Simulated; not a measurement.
# Ge on Ta (100)

This session takes Ta and sets out to compare the adsorption sites of Ge.

Computed with an electronic-structure code (DFT PBEsol, scalar-relativistic, plane waves, PAW, unless a step's input says otherwise).

4 further runs of the same task are left out: 1 that didn't finish, 3 set aside as unsound or not needed.

**1. The structure to begin with**

The structure is tetragonal, space group P4mm (No. 99). The conventional cell has a = 3.281 Å, b = 3.281 Å, c = 23.561 Å, α = 90.00°, β = 90.00°, γ = 90.00°. Around Ta (site symmetry 4mm) lie 4 Ta at 2.84 Å. Ta (site symmetry 4mm) is surrounded by 8 Ta at 2.84 Å. Around Ta (site symmetry 4mm) lie 9 Ta at 2.84 to 3.08 Å. Ta (site symmetry 4mm) is surrounded by 8 Ta at 2.71 to 2.86 Å. Around Ta (site symmetry 4mm) lie 5 Ta at 2.71 to 3.08 Å.

Coordinates:

```cif
data_structure
_symmetry_space_group_name_H-M 'P4mm'
_symmetry_Int_Tables_number 99
_cell_length_a 3.2805
_cell_length_b 3.2805
_cell_length_c 23.5610
_cell_angle_alpha 90.000
_cell_angle_beta 90.000
_cell_angle_gamma 90.000
_cell_volume 253.56
loop_
_atom_site_label
_atom_site_type_symbol
_atom_site_symmetry_multiplicity
_atom_site_Wyckoff_symbol
_atom_site_fract_x
_atom_site_fract_y
_atom_site_fract_z
_atom_site_occupancy
Ta1 Ta 1 b 0.50000 0.50000 0.36077 1
Ta2 Ta 1 a 0.00000 0.00000 0.43038 1
Ta3 Ta 1 b 0.50000 0.50000 0.50029 1
Ta4 Ta 1 a 0.00000 0.00000 0.57102 1
Ta5 Ta 1 b 0.50000 0.50000 0.63087 1
```

Planes are indexed in the bulk's conventional cell (Im-3m (No. 229)), a = 3.281 Å, b = 3.281 Å, c = 3.281 Å, α = 90.00°, β = 90.00°, γ = 90.00°.

It is a (100) slab, 6.6 Å thick as cut, with 17 Å of vacuum; its outer planes are Ta (top) and Ta (bottom). An earlier relaxation, lower half held, gave -49028.5798 eV, work function 3.83 eV (top face), 4.08 eV (bottom face), dipole along +c 0.015 e·Å per cell.

**2. Ge put at a top (Ta) site**

input.yaml

```yaml
crystal:
  lattice:
    - [3.2805195243, 0.0, 0.0]
    - [0.0, 3.2805195243, 0.0]
    - [0.0, 0.0, 25.5610390486]
  atoms:
    - { symbol: Ta, position: [0.5, 0.5, 0.3325373427] }
    - { symbol: Ta, position: [0.0, 0.0, 0.3967076512] }
    - { symbol: Ta, position: [0.5, 0.5, 0.4611411134] }
    - { symbol: Ta, position: [0.0, 0.0, 0.5263369571] }
    - { symbol: Ta, position: [0.5, 0.5, 0.5815099125] }
    - { symbol: Ge, position: [0.5, 0.5, 0.6949638294] }
basis:
  ecutwfc: 420
kpoints:
  mp_grid: { grid: [9, 9, 1] }
hamiltonian:
  xc: pbesol
scf:
  occupations: { method: gaussian, width: 0.1 }
output:
  forces: true
  eigenvalues: true
  write_density: true
  write_potential: true
  elf: true
  volumetric_format: npy
relax:
  adjacent_minimum: "off"
  f_tol: 0.03
  max_steps: 70
  constraints: [{ sites: [0, 1] }]
efield:
  axis: 3
  dipole_correction: true
  ramp_width: 0.04
```

The run is started by

```bash
$ dft run input.yaml --threads 1 --pin off --max-ram 2560MiB --backend cpu --events-out ev --progress --plain --runs-dir out
```

The program printed:

```text
Warning: RAYON_NUM_THREADS=1 ignored (pool sized by the plan → 1); use --threads N
Engine: dft, x86_64-unknown-linux-gnu
Pseudopotentials: kind: paw
Pseudopotential: Ta, paw, valence charge 13, recommended cutoff 420 eV (normal), Ta.paw
Pseudopotential: Ge, paw, valence charge 14, recommended cutoff 420 eV (normal), Ge.paw
Functional definition: PBEsol
  exchange = pbesol_x
  correlation = pbesol_c
Crystal: 6 atoms, lattice volume = 275.083 Å³
Basis set: ecut = 420 eV, 5421 PW (Γ), exchange–correlation on 48×48×360 points (8 copies of the dense FFT grid, shifted against one another)
Bands: 48, of which v1, the nominal top of the filled ones, is band 40 counted from 1 (39 counted from 0)
Symmetry: 8 space group operations
Space group: P4mm (ITA 99), of the structure as read, at distance tolerance 6.5e-5 Å
k-points: 15 of 81
Non-local potential: Ta, projectors of the file, l = 0: 3, l = 1: 2, l = 2: 2, l = 3: 1
Non-local potential: Ge, projectors of the file, l = 0: 2, l = 1: 2, l = 2: 3, l = 3: 1
PAW form: soft (Blöchl's): semilocal exchange-correlation on the pseudo side does not see the compensation charge
PAW frozen core: Ta, regenerated for the run's functional, and the local potential with it (the file was generated under x = pbe(κ = 0.804, μ = 0.2195149727645171), c = pbe(β = 0.06672455060314922))
PAW frozen core: Ge, regenerated for the run's functional, and the local potential with it (the file was generated under x = pbe(κ = 0.804, μ = 0.2195149727645171), c = pbe(β = 0.06672455060314922))
PAW one-centre angular grid: Ta, 590 points (default); XC on 64 Gauss nodes
PAW one-centre angular grid: Ge, 590 points (default); XC on 64 Gauss nodes
Initial density: superposition of atomic densities (neutral atoms: chi_scale 0, normalization atom), corrected by the library's trained network
Initial wavefunctions: pseudopotential atomic-orbital guess
Functional: x = pbesol(κ = 0.804, μ = 0.12345679012345678), c = pbesol(β = 0.046)
SCF iter   1: F=—  HF=-53281.499083 eV  |F-HF|=—  |Δ(HF+E_count)|=         —  Δρ=6.83e-3  dr2=1.97e0  ethr=1.77e-3  p=-0.063 e·Å  D=-4.12e-2 V/Å  ΔV_dip=1.05 eV  dr2_dipole=5.97e-2  V_vac-E_F(+/−)=5.30/4.25 eV  ⟨swp⟩=7.9  Hψ=3251  notcnv=0
efield: sawtooth ramp at fractional position 0.9938 (placed from the atoms, in the widest stretch of the axis that holds none; the zero of the levels goes with the place), width 0.0400; the density the first Hamiltonian is built on has a dipole p = -0.063 e·Å; the dipole correction subtracts the counter field D = -4.12e-2 V/Å, which shifts the + side's vacuum level by +1.05 eV against the − side's; the planar-averaged density in the ramp window peaks in size at 6.3e-5 e/Å³
preconditioner: auto → LDOS  [metal: Δε(μ)=0.038 eV  Ē_g=4.024 eV  σ=0.100 eV  W_gap=0.21  n_scr=54 (ndim 8)  ℏωp=12.1 eV  f_vac=0.492  D(μ)=6.66/eV (n_scr^D=44)  β→1.0]
SCF iter   2: F=—  HF=-53281.428824 eV  |F-HF|=—  |Δ(HF+E_count)|=   7.03e-2  Δρ=3.11e-3  dr2=2.11e-1  ethr=1.77e-3  p=-0.060 e·Å  D=-3.97e-2 V/Å  ΔV_dip=1.01 eV  dr2_dipole=8.72e-2  V_vac-E_F(+/−)=4.98/3.96 eV  ⟨swp⟩=2.8  Hψ=945  notcnv=0  defer=32
SCF iter   3: F=—  HF=-53281.419350 eV  |F-HF|=—  |Δ(HF+E_count)|=   9.47e-3  Δρ=6.85e-4  dr2=1.30e-2  ethr=2.67e-4  p=-0.053 e·Å  D=-3.45e-2 V/Å  ΔV_dip=0.88 eV  dr2_dipole=1.24e-3  V_vac-E_F(+/−)=4.94/4.06 eV  ⟨swp⟩=2.0  Hψ=819  notcnv=0  defer=32
SCF iter   4: F=—  HF=-53281.419137 eV  |F-HF|=—  |Δ(HF+E_count)|=   2.14e-4  Δρ=2.06e-4  dr2=4.14e-4  ethr=1.64e-5  p=-0.048 e·Å  D=-3.14e-2 V/Å  ΔV_dip=0.80 eV  dr2_dipole=1.36e-4  V_vac-E_F(+/−)=4.88/4.08 eV  ⟨swp⟩=2.0  Hψ=951  notcnv=0  defer=31
SCF iter   5: F=—  HF=-53281.419131 eV  |F-HF|=—  |Δ(HF+E_count)|=   5.79e-6  Δρ=5.70e-5  dr2=2.56e-5  ethr=5.24e-7  p=-0.046 e·Å  D=-3.04e-2 V/Å  ΔV_dip=0.78 eV  dr2_dipole=1.99e-6  V_vac-E_F(+/−)=4.86/4.08 eV  ⟨swp⟩=2.4  Hψ=1167  notcnv=0  defer=31
SCF iter   6: F=-53281.419129 eV  HF=-53281.419133 eV  |F-HF|=4.63e-6  |Δ(HF+E_count)|=   2.36e-6  Δρ=2.35e-5  dr2=4.53e-6  ethr=2.85e-8  p=-0.046 e·Å  D=-3.01e-2 V/Å  ΔV_dip=0.77 eV  dr2_dipole=4.62e-7  V_vac-E_F(+/−)=4.85/4.08 eV  ⟨swp⟩=23.7  Hψ=8351  notcnv=0
SCF 1 converged in 6 iterations: F = -53281.419129 eV  dr2 = 4.53e-6
relax step   1: F+E_penalty+E_count = -53281.41912856 eV  Δ(F+E_penalty+E_count) = +0.000e0 eV  max|allowed force component| = 1.269e0 eV/Å  Δτ_max = 0.0000 Å  (6 SCF iters, dr2 threshold 2.25e-5 eV, accepted)
[... 13 lines left out ...]
relax step   2: F+E_penalty+E_count = -53281.54103210 eV  Δ(F+E_penalty+E_count) = -1.219e-1 eV  max|allowed force component| = 7.072e-1 eV/Å  Δτ_max = 0.1894 Å  (7 SCF iters, dr2 threshold 1.00e-4 eV, accepted)
[... 12 lines left out ...]
relax step   3: F+E_penalty+E_count = -53281.56707718 eV  Δ(F+E_penalty+E_count) = -2.605e-2 eV  max|allowed force component| = 1.763e-1 eV/Å  Δτ_max = 0.0636 Å  (7 SCF iters, dr2 threshold 3.13e-5 eV, accepted)
[... 10 lines left out ...]
relax step   4: F+E_penalty+E_count = -53281.56925236 eV  Δ(F+E_penalty+E_count) = -2.175e-3 eV  max|allowed force component| = 4.148e-2 eV/Å  Δτ_max = 0.0193 Å  (7 SCF iters, dr2 threshold 1.94e-6 eV, accepted)
[... 10 lines left out ...]
relax step   5: F+E_penalty+E_count = -53281.56934350 eV  Δ(F+E_penalty+E_count) = -9.114e-5 eV  max|allowed force component| = 1.001e-2 eV/Å  Δτ_max = 0.0087 Å  (7 SCF iters, accepted)
WARN: The input density's exchange-correlation potential varies sharply where the density is thin. Do not read a vacuum level from v_tot or v_xc, or from such a field of the output density. On a cell that repeats whose density bears no net charge and no dipole along the vacuum's axis use v_es (v_loc + v_h of the components); under efield.dipole_correction with no amplitude use v_es + v_field, which holds any external_charges[].barrier, or the levels of the report's work_function block, which leave it out; under a non-zero efield.amplitude the vacuum is tilted and has no level; on a cell that repeats and bears such a dipole with no correction it is tilted too, and efield.dipole_correction with no amplitude gives each side of its ramp a level where efield: is served; in a cell that repeats whose density bears a net charge (total_charge, or a fill off its count) it is curved and has none; of a slab under crystal.periodic whose density bears no net charge use v_es, which has a level on each side, short of where the two are joined; of another it falls or rises all the way out and has none; of a slab beside external_charges read slab_vacuum_level instead, which it has where they leave it neutral. The grid or the basis barely resolves most such structure, and the values can differ between equally converged runs; as a rule a tighter scf.convergence.dr2_threshold does not remove it. Where the density itself ripples (under the LDA too) a higher basis.ecutwfc lessens it. The files hold the spikes' plane waves up to the density's cutoff. Files: v_tot and the like, and their columns of v_z.tsv (output.write_potential); v_xc and the like, and their columns of v_comp_z.tsv (output.write_potential_components); where files of the output density stand in their place, no point of their own thin density is over the threshold below, and this is of outcome.potential() and, of a run that writes arrays (npy), the arrays of these names. Measured: with its Gaussian average of σ = 0.25 Å subtracted twice, the exchange-correlation potential is over 0.1 eV at 36 of the grid points where the equally averaged density (valence and model cores) is under 1e-3 e/Å³, and 0.133 eV at the most among them, at an averaged density of 1.1e-7 e/Å³. See output.write_potential in the manual, Limitations
SCF converged after 7 iterations
Free energy (F): -53281.569344 eV
Harris-Foulkes:  -53281.569343 eV  (|F-HF|=9.63e-9)
Internal energy: -53281.527584 eV  (E = F + TS)
E sigma→0 (E₀):  -53281.548464 eV
Entropy (-TS):   -0.041759 eV (-6.960 meV/atom)
Fermi energy:    4.230198 eV
Dipole field:    D = -0.036199 V/Å  (p = -0.055031 e·Å, saw-weighted, corrected)
Work function:   Φ+ = 4.9957 eV   Φ− = 4.0704 eV
Levels:          The Fermi level and band energies are counted from a zero that moves with the ramp; work functions are not
--- Per-component energies (eV) ---
  E_band       = -1674.148498
  E_kinetic    = 1931.964113
  E_local      = -82688.733948  (includes V_loc(G=0)·N_el)
  E_nonlocal   = 504.819851
  E_hartree    = 40267.236744
  E_xc         = -1153.073520
  E_vxc        = -1074.694842  (∫ρ·V_xc dr)
  E_paw        = -43337.422376  (= ΣΔE_a)
  E_vpaw       = -880.956110  (= ΣTr[D̂ρ^β])
  E_aug_tail   = 0.001003  (compensation charges beyond the density's cutoff)
  E_efield     = 0.000996  (sawtooth field / dipole correction)
  E_vefield    = -1.017396  (∫n·V_field dr)
  E_ewald      = 31191.693385
  E_core_change = 1.986169  (= ΣΔE_core)
  E_smearing   = -0.041759  (= −TS)
  E_closure    = 0.000000  (closes the sum)
  Σ components = -53281.569344   (vs F -53281.569344, Δ=0.00e0)
--- Forces (eV/Å), atoms counted from 1 ---
  atom   1  Ta     0.00000000    -0.00000000     1.44638798
  atom   2  Ta    -0.00000000     0.00000000    -1.43971111
  atom   3  Ta     0.00000000     0.00000000     0.00149519
  atom   4  Ta     0.00000000     0.00000000     0.00152106
  atom   5  Ta    -0.00000000     0.00000000    -0.01001209
  atom   6  Ge     0.00000000     0.00000000     0.00027488
  max |Σ_I F_I| component: 4.41e-5 eV/Å
--- Band table (eV; the first three rows and the last of 15) ---
  k-point 0: bands = ["-63.9221", "-63.3446", "-62.9715", "-62.8465", "-62.6140", "-30.4946", "-30.3202", "-30.3202", "-29.9712", "-29.8947", "-29.8947", "-29.7431", "-29.5701", "-29.5701", "-29.4179", "-29.1952", "-29.1952", "-29.0100", "-28.8793", "-28.8793", "-20.1739", "-20.1350", "-20.1257", "-20.1073", "-20.1073", "-4.7757", "-3.3384", "-1.7766", "0.1272", "0.3018", "0.5029", "1.2030", "1.2103", "2.7433", "2.9331", "4.1266", "4.6503", "4.6503", "4.8550", "4.8550", "4.8747", "5.2239", "5.3406", "5.3406", "5.6283", "6.7979", "6.7979", "7.1456"]
[... 3 lines left out ...]
--- Relaxed structure (5 steps of the walk, 5 accepted, 0 SCFs on fresh bases) ---
  F+E_penalty+E_count = -53281.56934350 eV   max|allowed force component| = 1.001e-2 eV/Å
  atoms:
    - { symbol: Ta, position: [0.5, 0.5, 0.33253734270000007] }
    - { symbol: Ta, position: [0.0, 0.0, 0.39670765120000007] }
    - { symbol: Ta, position: [0.5, 0.5, 0.46065221138361695] }
    - { symbol: Ta, position: [-2.060926330067507e-18, 7.33850968619899e-36, 0.5249755804033077] }
    - { symbol: Ta, position: [0.5, 0.5, 0.5835414921081533] }
    - { symbol: Ge, position: [0.5, 0.5, 0.6860872696576011] }
```

It took 76 s on 1 thread of Intel Xeon Platinum 8375C at 2.90GHz (Ice Lake), shared host; peak memory 0.59 GiB.

Relaxation path:

| step | E - E(step 1) (eV/cell) | largest force component (eV/Å) |
| --- | --- | --- |
| 1 | 0.0000 | 1.2688 |
| 2 | -0.1219 | 0.7072 |
| 3 | -0.1479 | 0.1763 |
| 4 | -0.1501 | 0.0415 |
| 5 | -0.1502 | 0.0100 |

Step 1 is the start.

A dipole layer in the vacuum cancels the field that periodic copies would set up if the slab's two faces differ.

Atoms 1, 2, counted from 1, stay fixed.

This gives work function 5.00 eV (top face), 4.07 eV (bottom face); dipole along +c -0.055 e·Å per cell.

Density in a lattice plane of the grid's cell (edges 3.28 and 25.56 Å, at 0.500 of the third edge), which holds Ta and Ge.

Ten even steps from '0' (0.00 e/Å³) to '9' (13.49 e/Å³):
```
000000
000000
000000
000000
000000
001910
000000
001310
000000
000000
002320
000000
001310
000100
000000
000000
000000
000000
000000
000000
```
Columns run along the first of these edges and rows up along the second, over one cell in 6 and 20 even steps from the bottom left corner. Atoms in the plane (fractional): Ta at (0.50, 0.33), Ta at (0.50, 0.46), Ta at (0.50, 0.58), Ge at (0.50, 0.69).

ELF in the same plane.

Values, 12 rows by 6 columns:
```
0.00 0.00 0.00 0.00 0.00 0.00
0.00 0.00 0.00 0.00 0.00 0.00
0.14 0.32 0.60 0.68 0.60 0.32
0.31 0.47 0.37 0.18 0.37 0.47
0.50 0.21 0.69 0.09 0.69 0.21
0.47 0.41 0.19 0.18 0.19 0.41
0.48 0.45 0.23 0.16 0.23 0.45
0.49 0.21 0.69 0.09 0.69 0.21
0.19 0.17 0.15 0.15 0.15 0.17
0.01 0.00 0.00 0.00 0.00 0.00
0.00 0.00 0.00 0.00 0.00 0.00
0.00 0.00 0.00 0.00 0.00 0.00
```
Columns run along the first of these edges and rows up along the second, over one cell in 6 and 12 even steps from the bottom left corner. Atoms in the plane (fractional): Ta at (0.50, 0.33), Ta at (0.50, 0.46), Ta at (0.50, 0.58), Ge at (0.50, 0.69).

Both are smooth fields of the valence electrons: close to the nuclei they are not physical.

Maxima of ELF outside the ion cores: 0.74 beside Ge, off the lines to its neighbours, 1.4 Å from Ge; 0.64 on the Ta–Ta line, 1.7 Å from Ta; 0.59 on the Ge–Ta line, 1.2 Å from Ge.

[end of part 1 of 3]
